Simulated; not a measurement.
# EuInSe3: a trial structure relaxed, part 3 of 3

The task: take a trial cell of EuInSe3 to zero force and stress.

DFT PBE, scalar-relativistic, plane waves, PAW.

### Step 5. Changing settings: mp_grid.grid [5, 5, 5]

input.yaml reads:

```yaml
crystal:
  lattice:
    - [5.2842225884, 0.0, 0.0]
    - [0.0, 5.2842225884, 0.0]
    - [0.0, 0.0, 5.2842225884]
  atoms:
    - { symbol: Eu, position: [0.5, 0.5, 0.5], spin: 7.52 }
    - { symbol: In, position: [0.0, 0.0, 0.0] }
    - { symbol: Se, position: [0.5, 0.0, 0.0] }
    - { symbol: Se, position: [0.0, 0.5, 0.0] }
    - { symbol: Se, position: [0.0, 0.0, 0.5] }
basis:
  ecutwfc: 420
kpoints:
  mp_grid: { grid: [5, 5, 5] }
hamiltonian:
  xc: pbe
scf:
  occupations: { method: gaussian, width: 0.1 }
output:
  forces: true
  eigenvalues: true
  stress: true
magnetization:
  spin_polarized: true
```

Started as:

```sh
$ dft run input.yaml --threads 1 --pin off --max-ram 2048MiB --backend cpu --events-out ev --progress --plain --runs-dir out
```

The log of the run:

```text
Warning: where an SCF of this run starts from atoms to list the orders of its open shells, Eu (site 0, from 0) starts with 6.32 μB on its 4f shell and 0.68 μB on its 5d shell, in the place of the 7.52 μB that the deck gives it: its open shells can hold no more by Hund's first rule. To start from spheres of the given moment, type scf.initial_density.shell_occupations: []
Warning: RAYON_NUM_THREADS=1 ignored (pool sized by the plan → 1); use --threads N
Engine: dft, x86_64-unknown-linux-gnu
Pseudopotentials: kind: paw
Pseudopotential: Eu, paw, valence charge 17, recommended cutoff 420 eV (normal), Eu.paw
Pseudopotential: In, paw, valence charge 13, recommended cutoff 420 eV (normal), In.paw
Pseudopotential: Se, paw, valence charge 16, recommended cutoff 420 eV (normal), Se.paw
Functional definition: PBE
  parameter kappa = 0.804
  parameter beta = 0.06672455060314922
  exchange = pbe_x(kappa = kappa, mu = beta*pi^2/3)
  correlation = pbe_c(beta = beta)
Crystal: 5 atoms, lattice volume = 147.551 Å³
Basis set: ecut = 420 eV, 2897 PW (Γ), exchange–correlation on 72×72×72 points (8 copies of the dense FFT grid, shifted against one another)
Bands: 52, of which v1, the nominal top of the filled ones, is band 39 counted from 1 (38 counted from 0)
Symmetry: 48 space group operations
Space group: Pm-3m (ITA 221), of the structure as read, at distance tolerance 5.3e-5 Å
Magnetic group: BNS 221.92 (UNI 1594), of the structure as read, at distance tolerance 5.3e-5 Å
k-points: 10 of 125
Non-local potential: Eu, projectors of the file, l = 0: 3, l = 1: 2, l = 2: 2, l = 3: 3
Non-local potential: In, projectors of the file, l = 0: 2, l = 1: 2, l = 2: 2, l = 3: 2
Non-local potential: Se, projectors of the file, l = 0: 2, l = 1: 2, l = 2: 3, l = 3: 1
PAW form: soft (Blöchl's): semilocal exchange-correlation on the pseudo side does not see the compensation charge
PAW one-centre angular grid: Eu, 590 points (default); XC on 64 Gauss nodes
PAW one-centre angular grid: In, 590 points (default); XC on 64 Gauss nodes
PAW one-centre angular grid: Se, 590 points (default); XC on 64 Gauss nodes
Initial density: superposition of atomic densities (chi_scale 0.1, normalization cell, long waves kept (reshape's long-wave potential 0.02 eV rms))
Starting moments: Σ|m| = 7.52 μB on 1 of 5 sites
Initial wavefunctions: pseudopotential atomic-orbital guess
Functional: x = pbe(κ = 0.804, μ = 0.2195149727645171), c = pbe(β = 0.06672455060314922)
SCF iter   1: F=—  HF=-30774.974304 eV  |F-HF|=—  |Δ(HF+E_count)|=         —  Δρ=2.14e-2 (↑2.14e-2 ↓1.93e-2)  dr2=3.77e0  dr2_m=2.03e-1  M=6.349 μB ∫|m|=6.583 μB  β_m=0.30  ethr=3.10e-3  ⟨swp⟩=6.7  Hψ=4048  notcnv=0  defer=3
Mixer restart at iter 1: flushing history
preconditioner: auto → Kerker (q_TF=auto, 2.453 Å⁻¹)  [metal: Δε(μ)=0.007 eV  Ē_g=12.543 eV  σ=0.100 eV  W_gap=0.04  n_scr=32 (ndim 8)  ℏωp=20.7 eV  f_vac=0.000  D(μ)=14.71/eV (n_scr^D=178)]
spin=Collinear: Kerker preconditioning applied to the charge; magnetization (m = ρ↑ − ρ↓) channel mixes plain (no charge-response kernel on spin).
SCF iter   2: F=—  HF=-30774.694036 eV  |F-HF|=—  |Δ(HF+E_count)|=   2.80e-1  Δρ=1.72e-2 (↑1.72e-2 ↓1.45e-2)  dr2=2.53e0  dr2_m=1.29e-1  M=6.379 μB ∫|m|=6.634 μB  β_m=0.59  ethr=3.10e-3  ⟨swp⟩=1.6  Hψ=1283  notcnv=0  defer=7
SCF iter   3: F=—  HF=-30774.348465 eV  |F-HF|=—  |Δ(HF+E_count)|=   3.46e-1  Δρ=7.30e-3 (↑7.30e-3 ↓3.72e-3)  dr2=2.25e-1  dr2_m=1.59e-2  M=6.563 μB ∫|m|=6.842 μB  β_m=0.80  ethr=3.10e-3  ⟨swp⟩=3.0  Hψ=1525  notcnv=0  defer=75
SCF iter   4: F=—  HF=-30774.575251 eV  |F-HF|=—  |Δ(HF+E_count)|=   2.27e-1  Δρ=7.75e-3 (↑7.75e-3 ↓2.08e-3)  dr2=1.37e-1  dr2_m=1.67e-2  M=6.752 μB ∫|m|=6.953 μB  β_m=0.90  ethr=2.88e-4  ⟨swp⟩=2.8  Hψ=2279  notcnv=0  defer=68
SCF iter   5: F=—  HF=-30774.723063 eV  |F-HF|=—  |Δ(HF+E_count)|=   1.48e-1  Δρ=1.81e-3 (↑1.81e-3 ↓1.39e-3)  dr2=1.62e-2  dr2_m=2.87e-4  M=6.859 μB ∫|m|=6.998 μB  β_m=0.88  ethr=1.76e-4  ⟨swp⟩=3.3  Hψ=1920  notcnv=0  defer=74
SCF iter   6: F=—  HF=-30774.716434 eV  |F-HF|=—  |Δ(HF+E_count)|=   6.63e-3  Δρ=3.27e-3 (↑3.27e-3 ↓6.11e-4)  dr2=2.57e-2  dr2_m=3.29e-3  M=6.877 μB ∫|m|=7.010 μB  β_m=0.78  ethr=2.07e-5  ⟨swp⟩=2.3  Hψ=1710  notcnv=0  defer=81
SCF iter   7: F=—  HF=-30774.718545 eV  |F-HF|=—  |Δ(HF+E_count)|=   2.11e-3  Δρ=1.30e-3 (↑1.30e-3 ↓4.71e-4)  dr2=6.64e-3  dr2_m=4.90e-4  M=6.880 μB ∫|m|=7.010 μB  β_m=0.80  ethr=2.07e-5  ⟨swp⟩=2.0  Hψ=1640  notcnv=0  defer=81
SCF iter   8: F=—  HF=-30774.718854 eV  |F-HF|=—  |Δ(HF+E_count)|=   3.10e-4  Δρ=3.11e-4 (↑3.11e-4 ↓2.09e-4)  dr2=6.55e-4  dr2_m=2.19e-5  M=6.881 μB ∫|m|=7.004 μB  β_m=0.90  ethr=8.51e-6  ⟨swp⟩=2.1  Hψ=1702  notcnv=0  defer=80
SCF iter   9: F=—  HF=-30774.719013 eV  |F-HF|=—  |Δ(HF+E_count)|=   1.59e-4  Δρ=1.19e-4 (↑1.19e-4 ↓8.48e-5)  dr2=9.89e-5  dr2_m=2.29e-6  M=6.880 μB ∫|m|=7.000 μB  β_m=0.86  ethr=8.40e-7  ⟨swp⟩=2.0  Hψ=1526  notcnv=0  defer=80
SCF iter  10: F=—  HF=-30774.731468 eV  |F-HF|=—  |Δ(HF+E_count)|=   1.25e-2  Δρ=8.82e-5 (↑8.82e-5 ↓1.94e-5)  dr2=1.76e-5  dr2_m=2.57e-6  M=6.880 μB ∫|m|=7.000 μB  β_m=0.93  ethr=1.27e-7  ⟨swp⟩=2.0  Hψ=1517  notcnv=0  defer=80
SCF iter  11: F=—  HF=-30774.731481 eV  |F-HF|=—  |Δ(HF+E_count)|=   1.29e-5  Δρ=1.82e-5 (↑1.82e-5 ↓8.04e-6)  dr2=1.50e-6  dr2_m=9.14e-8  M=6.880 μB ∫|m|=6.999 μB  β_m=0.96  ethr=2.26e-8  ⟨swp⟩=2.0  Hψ=1521  notcnv=0  defer=80
SCF iter  12: F=—  HF=-30774.731481 eV  |F-HF|=—  |Δ(HF+E_count)|=   6.02e-7  Δρ=3.52e-6 (↑3.05e-6 ↓3.52e-6)  dr2=1.17e-7  dr2_m=3.69e-10  M=6.880 μB ∫|m|=6.999 μB  β_m=0.91  ethr=1.93e-9  ⟨swp⟩=2.0  Hψ=1528  notcnv=0  defer=80
SCF iter  13: F=—  HF=-30774.731481 eV  |F-HF|=—  |Δ(HF+E_count)|=  4.66e-10  Δρ=3.67e-6 (↑3.67e-6 ↓1.67e-6)  dr2=3.80e-8  dr2_m=3.60e-9  M=6.880 μB ∫|m|=6.999 μB  β_m=0.96  ethr=1.50e-10  ⟨swp⟩=2.0  Hψ=1803  notcnv=0  defer=80
SCF iter  14: F=-30774.731481 eV  HF=-30774.731481 eV  |F-HF|=5.02e-10  |Δ(HF+E_count)|=   4.19e-8  Δρ=5.02e-7 (↑5.02e-7 ↓4.55e-7)  dr2=1.34e-9  dr2_m=1.67e-11  M=6.880 μB ∫|m|=6.999 μB  ethr=4.87e-11  ⟨swp⟩=10.2  Hψ=4203  notcnv=0
SCF 1 converged in 14 iterations: F = -30774.731481 eV  dr2 = 1.34e-9
SCF converged after 14 iterations
Magnetization: 6.8799 μB (42.4400 up, 35.5600 down)
Absolute magnetization: 6.9979 μB (∫|ρ↑−ρ↓|, with the PAW one-centre terms)
Spin contamination: 0.0663 ħ² per cell (⟨S²⟩ above its minimum at these occupations)
Per-site moments (μB) at R_I (Å): [(6.858865806410862, 1.5413102205421678), (0.004559669743828021, 1.0898709088574998), (-0.012986183606193656, 1.0898709088574998), (-0.012986183606194053, 1.0898709088574998), (-0.01298618360619324, 1.0898709088574998)]
Free energy (F): -30774.731481 eV
Harris-Foulkes:  -30774.731481 eV  (|F-HF|=5.02e-10)
Internal energy: -30774.713099 eV  (E = F + TS)
E sigma→0 (E₀):  -30774.722290 eV
Entropy (-TS):   -0.018382 eV (-3.676 meV/atom)
Fermi energy:    7.710411 eV
--- Per-component energies (eV) ---
  E_band       = -1247.373622
  E_kinetic    = 944.806735
  E_local      = -11006.634501  (includes V_loc(G=0)·N_el)
  E_nonlocal   = -940.694000
  E_hartree    = 5111.251041
  E_xc         = -702.761210
  E_vxc        = -593.611979  (∫ρ·V_xc dr)
  E_paw        = -16280.645407  (= ΣΔE_a)
  E_vpaw       = 126.258738  (= ΣTr[D̂ρ^β])
  E_aug_tail   = -0.001778  (compensation charges beyond the density's cutoff)
  E_ewald      = -7900.033980
  E_smearing   = -0.018382  (= −TS)
  E_closure    = 0.000000  (closes the sum)
  Σ components = -30774.731481   (vs F -30774.731481, Δ=0.00e0)
--- Forces (eV/Å), atoms counted from 1 ---
  atom   1  Eu     0.00000000    -0.00000000     0.00000000
  atom   2  In    -0.00000000     0.00000000     0.00000000
  atom   3  Se    -0.00000000    -0.00000000     0.00000000
  atom   4  Se     0.00000000    -0.00000000    -0.00000000
  atom   5  Se     0.00000000     0.00000000     0.00000000
  max |Σ_I F_I| component: 3.02e-29 eV/Å
--- Stress (GPa, compression-positive) ---
       -0.060032       0.000000      -0.000000
        0.000000      -0.060032       0.000000
        0.000000       0.000000      -0.060032
  P = ⅓ Tr σ = -0.0600 GPa (-0.600 kbar)
--- Band table (eV; the first three rows and the last of 20) ---
  k-point 0 ↑: bands = ["-39.0265", "-39.0260", "-39.0260", "-38.9986", "-38.9986", "-38.9986", "-38.9974", "-38.9974", "-38.9974", "-38.9380", "-38.9380", "-38.9380", "-38.9369", "-38.9369", "-38.9364", "-33.8553", "-12.5408", "-12.5408", "-12.5408", "-6.9143", "-6.9143", "-6.4527", "-6.4527", "-6.4527", "-5.3629", "-3.1950", "-3.1950", "3.5994", "3.5994", "3.5994", "6.1269", "6.7725", "6.7725", "6.7725", "7.2085", "7.2085", "7.2085", "7.4263", "7.4949", "7.4949", "7.4949", "7.6338", "7.6338", "7.6338", "9.3227", "9.8662", "9.8662", "10.4133", "10.4133", "10.4133", "15.0502", "15.0502"]
  k-point 1 ↑: bands = ["-39.0264", "-39.0260", "-39.0260", "-38.9986", "-38.9985", "-38.9985", "-38.9976", "-38.9976", "-38.9974", "-38.9380", "-38.9380", "-38.9380", "-38.9369", "-38.9369", "-38.9364", "-33.8553", "-12.5441", "-12.5405", "-12.5405", "-6.9138", "-6.8675", "-6.4547", "-6.4547", "-6.4526", "-5.2422", "-3.4837", "-3.1885", "3.4944", "3.6800", "3.6800", "5.9628", "6.5451", "6.6247", "6.6247", "7.0905", "7.0905", "7.4249", "7.4525", "7.4801", "7.4801", "7.5423", "7.5777", "7.5777", "7.6779", "10.1118", "10.2749", "10.4399", "10.4740", "10.8782", "10.8782", "14.7346", "15.0706"]
  k-point 2 ↑: bands = ["-39.0263", "-39.0260", "-39.0259", "-38.9986", "-38.9982", "-38.9982", "-38.9978", "-38.9978", "-38.9974", "-38.9380", "-38.9380", "-38.9380", "-38.9369", "-38.9368", "-38.9365", "-33.8552", "-12.5495", "-12.5400", "-12.5400", "-6.9130", "-6.7920", "-6.4580", "-6.4580", "-6.4525", "-4.8875", "-4.0987", "-3.1779", "3.4679", "3.8278", "3.8278", "5.3470", "6.2227", "6.3400", "6.3400", "6.9452", "6.9452", "7.4226", "7.4352", "7.4586", "7.4586", "7.4840", "7.5309", "7.5309", "9.5856", "10.5818", "10.7025", "11.2952", "11.5946", "11.7471", "11.7471", "12.8889", "14.2888"]
  k-point 9 ↓: bands = ["-39.0262", "-39.0262", "-39.0262", "-38.9995", "-38.9995", "-38.9995", "-38.9993", "-38.9993", "-38.9993", "-38.9420", "-38.9418", "-38.9418", "-38.9408", "-38.9408", "-38.9407", "-30.7493", "-10.2263", "-10.2255", "-10.2255", "-6.6881", "-6.6881", "-6.4619", "-6.4617", "-6.4617", "-4.3807", "-4.1481", "-4.1481", "0.6056", "4.8879", "5.0203", "5.0203", "7.0406", "7.0406", "7.8309", "7.8309", "7.9115", "10.3860", "10.9127", "11.5068", "11.5068", "11.6026", "12.0971", "12.0971", "12.1579", "12.1750", "12.1750", "12.1989", "12.2176", "12.3412", "12.3412", "12.6538", "12.6538"]
```

Run time: 7.9 s. Hardware: 1 thread of Intel Xeon 6975P-C (Granite Rapids), shared host; peak memory 0.56 GiB.

| run | ending | energy change | pressure (GPa) | gap (eV) | abs. moment (μB) | force (eV/Å) | cycles | time |
| --- | --- | --- | --- | --- | --- | --- | --- | --- |
| step 4 | converged | 0 | 0.0 | 0.00 | 7.09 | 0.00 | - | 82 s |
| variant | converged | -2.5 meV/atom | -0.1 | 0.00 | 7.00 | 0.00 | 14 | 7.9 s |

Changing the k-point mesh moves the energy by -2.5 meV/atom, and the absolute moment goes from 7.09 to 7.00 μB. Sampling errors of the energy have no fixed sign.

### Step 6. Outcome

What follows sums up all 3 parts. Changes of volume or cell count from the first structure of part 1.

```
                              quantity                                                                      value
symmetry at the end (tolerance 0.05 Å)                                                space group Pm-3m (No. 221)
                     conventional cell  a = 5.284 Å, b = 5.284 Å, c = 5.284 Å, α = 90.00°, β = 90.00°, γ = 90.00°
                                volume                                                              29.51 Å³/atom
              energy over the elements                                                              -0.63 eV/atom
                       gap on the mesh                                                               none (metal)
                          total moment                                                               6.73 μB/cell
```

In words: The space group Pm-3m (No. 221) is kept, and the volume per atom grows by 29.4 % from the first guess. It lies below the elements, which doesn't yet make it stable: competing phases were not computed in this session. No finished test with a distortion of lower symmetry is shown, so the end may be a saddle point. The runs treat Eu without spin-orbit coupling. The open f shell has no Hubbard U here, which places its levels poorly. Other magnetic orders were not searched.
